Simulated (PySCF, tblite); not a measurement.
**C₉H₁₂O: infrared bands and NMR shifts**

Aim: predict the infrared bands and NMR shifts of C₉H₁₂O (`CC(C)Oc1ccccc1`).

Computed with tblite 0.8.0 and PySCF 2.14.0, with density-fitted response routines of our own, on a single molecule in the gas phase. Atoms are numbered from 0 throughout.

## 1. The starting structure

22 atoms, charge 0, multiplicity 1; geometry from: GFN2-xTB.

Bonds of the start (Å): C0–C1 1.53, C1–C2 1.53, C1–O3 1.42, O3–C4 1.36, C4–C5 1.40, C5–C6 1.38, C6–C7 1.39, C7–C8 1.38, C8–C9 1.39, C9–C4 1.39, C0–H10 1.09, C0–H11 1.09, C0–H12 1.09, C1–H13 1.10, C2–H14 1.09, C2–H15 1.09, C2–H16 1.09, C5–H17 1.08, C6–H18 1.08, C7–H19 1.08, C8–H20 1.08, C9–H21 1.08.

## 2. Infrared spectrum with GFN2-xTB

What the job is given:

```
{"job": {"kind": "ir", "xc": "GFN2-xTB", "basis": "xTB"}, "charge": 0, "multiplicity": 1}
C     -1.797584    -0.562703    -1.613394
C     -1.715297    -0.203105    -0.129199
C     -2.874605    -0.821481     0.646502
O     -0.527509    -0.715915     0.457572
C      0.661645    -0.081432     0.282273
C      1.753902    -0.680811     0.914970
C      3.010839    -0.121834     0.826791
C      3.208206     1.045517     0.105234
C      2.131579     1.641012    -0.523300
C      0.863449     1.088697    -0.442495
H     -1.844151    -1.643169    -1.725735
H     -0.923400    -0.201480    -2.149427
H     -2.687942    -0.122065    -2.053942
H     -1.745227     0.889512    -0.005283
H     -2.844475    -1.903304     0.548534
H     -2.796818    -0.568302     1.700440
H     -3.820616    -0.453381     0.260071
H      1.584253    -1.587722     1.474073
H      3.842517    -0.597552     1.325549
H      4.191742     1.484666     0.034790
H      2.271533     2.550378    -1.089669
H      0.047549     1.583861    -0.945889
```

**Question.** This job is followed by: GIAO PBE0/pcSseg-1 NMR shielding, non-relativistic, gas phase. What will the session give for the following? strongest single infrared mode (GFN2-xTB); zero-point energy (GFN2-xTB); 13C shifts against TMS (PBE0/pcSseg-1, means over atoms taken as alike); 1H shifts against TMS (PBE0/pcSseg-1, means over atoms taken as alike); 17O shifts against H2O (PBE0/pcSseg-1).

As calculated:

| quantity | value |
| --- | --- |
| strongest single infrared mode (GFN2-xTB) | 1250 cm⁻¹, 229 km/mol |
| zero-point energy (GFN2-xTB) | 115.9 kcal/mol |
| 13C shifts against TMS (PBE0/pcSseg-1, means over atoms taken as alike) | 164.6, 134.9, 124.6, 118.9, 70.6, 23.6 ppm |
| 1H shifts against TMS (PBE0/pcSseg-1, means over atoms taken as alike) | 7.56, 7.12, 7.04, 4.41, 1.38 ppm |
| 17O shifts against H2O (PBE0/pcSseg-1) | 153.9 ppm |
| measured, and computed on the same scale | H13 δ 4.51, 4.41; H10 δ 1.31, 1.38 ppm |

In words: No mode is imaginary among the 60: a minimum at this level. The strongest single mode, at 1250 cm⁻¹, is spread over several atoms, C4, O3, H18, H20 among them. GFN2-xTB is a fitted tight-binding method: band positions and strengths are rough. Its intensities can rank the bands wrongly. At PBE0/pcSseg-1: The widest tensor belongs to C6, C8: span 235 ppm, with a paramagnetic part of -201 ppm. Against the measured 1H shifts the unscaled results are off by 0.08 ppm on average (signed mean -0.02, 2 signals). Vibration, temperature and solvent are missing from the calculation, and it holds one conformer, so part of the miss against the measured shifts is not the functional's. NICS(1)zz of -27 ppm above the planar ring from C4 marks a diatropic (aromatic) ring current.

**Sources of the measured values.**

Pretsch, Buehlmann, Badertscher, Structure Determination of Organic Compounds, 4th ed. (2009) reports, for a solution: 1H shift of H13 against TMS 4.51 ppm; 1H shift of H10, H11, H12, H14, H15, H16 against TMS 1.31 ppm.

Run time: one of the runs behind this, the PBE0/pcSseg-1 NMR shielding run (22 atoms in its input), took 52 s on one thread (processor not recorded).
